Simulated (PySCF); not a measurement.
**Beryllium: the same states on changed settings**

One table from this session's results is given with a row withheld; the runs are named, their logs left out.

Program: PySCF 2.14.0. Level of theory: unrestricted determinants in a Gaussian basis, no spin-orbit coupling in the energies. These are calculated values, not measurements, unless marked.

**The atom as given**

| Item | Value |
| --- | --- |
| Element | beryllium (Z = 4) |
| Basis | cc-pVTZ (4s3p2d1f, 30 functions) |
| Hamiltonian | the non-relativistic Hamiltonian (point nucleus) |
| State 1 | Be: [He] 2s2, closed-shell 1S |
| State 2 | Be⁺: [He] 2s1, 2S determinant |
| Methods | UHF, PBE, M06-L, MP2, CCSD(T) |
| Core shells frozen in the correlated runs | valence: 1s2 (for Be) |

Outer shells as boxes (Hund's rule):

Be [He] 2s2
```
[He] core
2s [↑↓]
```

Be+ [He] 2s1
```
[He] core
2s [↑ ]
```

The sound run (cc-pVTZ, the non-relativistic Hamiltonian (point nucleus), symmetry-adapted start, fine grid, valence correlation) gave:

```tsv
species	method	energy (hartree)
Be	UHF	-14.57287
Be	PBE	-14.62868
Be	M06-L	-14.66235
Be	MP2 (valence)	-14.60105
Be	CCSD(T) (valence)	-14.61843
Be⁺	UHF	-14.27724
Be⁺	PBE	-14.29811
Be⁺	M06-L	-14.33495
```

One driver process ran all states and methods and kept the integrals in memory. Each run is shown as a PySCF script that sums up its settings (the driver passes frozen orbitals as a list and adds second-order terms of double hybrids); the logs are those of the runs themselves.

Set-up of the first run:

The driver's launch:

```bash
> OMP_NUM_THREADS=1 python atomrun2.py TASK.json OUT
```

input.py

```python
from pyscf import gto, scf, dft, mp, cc
import basis_set_exchange as bse
mol = gto.M(atom="Be 0 0 0", charge=0, spin=0, symmetry="D2h",
            basis=gto.basis.parse(bse.get_basis("cc-pVTZ", elements=["Be"], fmt="nwchem", header=False)))
mf = scf.UHF(mol)
mf.irrep_nelec = {'Ag': (2, 2)}
mf.init_guess = "1e"
mf.max_cycle = 50
mf.kernel()
```

Among the steps run: Changed run, Be; Changed run, Be⁺, method by method.

One table of the session follows, with a row left open; its other results are not shown here.

Ionisation energy of Be:

| method | sound run (eV) |
| --- | --- |
| UHF | ? |
| PBE | 8.995 |
| M06-L | 8.909 |
| MP2 | 8.811 |
| SCS-MP2 | 8.965 |
| CCSD | 9.284 |
| CCSD(T) | 9.284 |
| CCSDT | 9.284 |
| FCI | 9.284 |

**Question.** Estimate the row for UHF.

**Answer.** sound run (eV): 8.045. In the column «sound run (eV)» it is the lowest.

Timing: 14 of the runs behind this (PySCF) took 0.04 to 0.13 s of wall time each (median 0.06 s), on one thread of Arm Neoverse V2. The hosts were shared, so the times are rough. Work shared with other runs, such as the integrals, isn't counted.
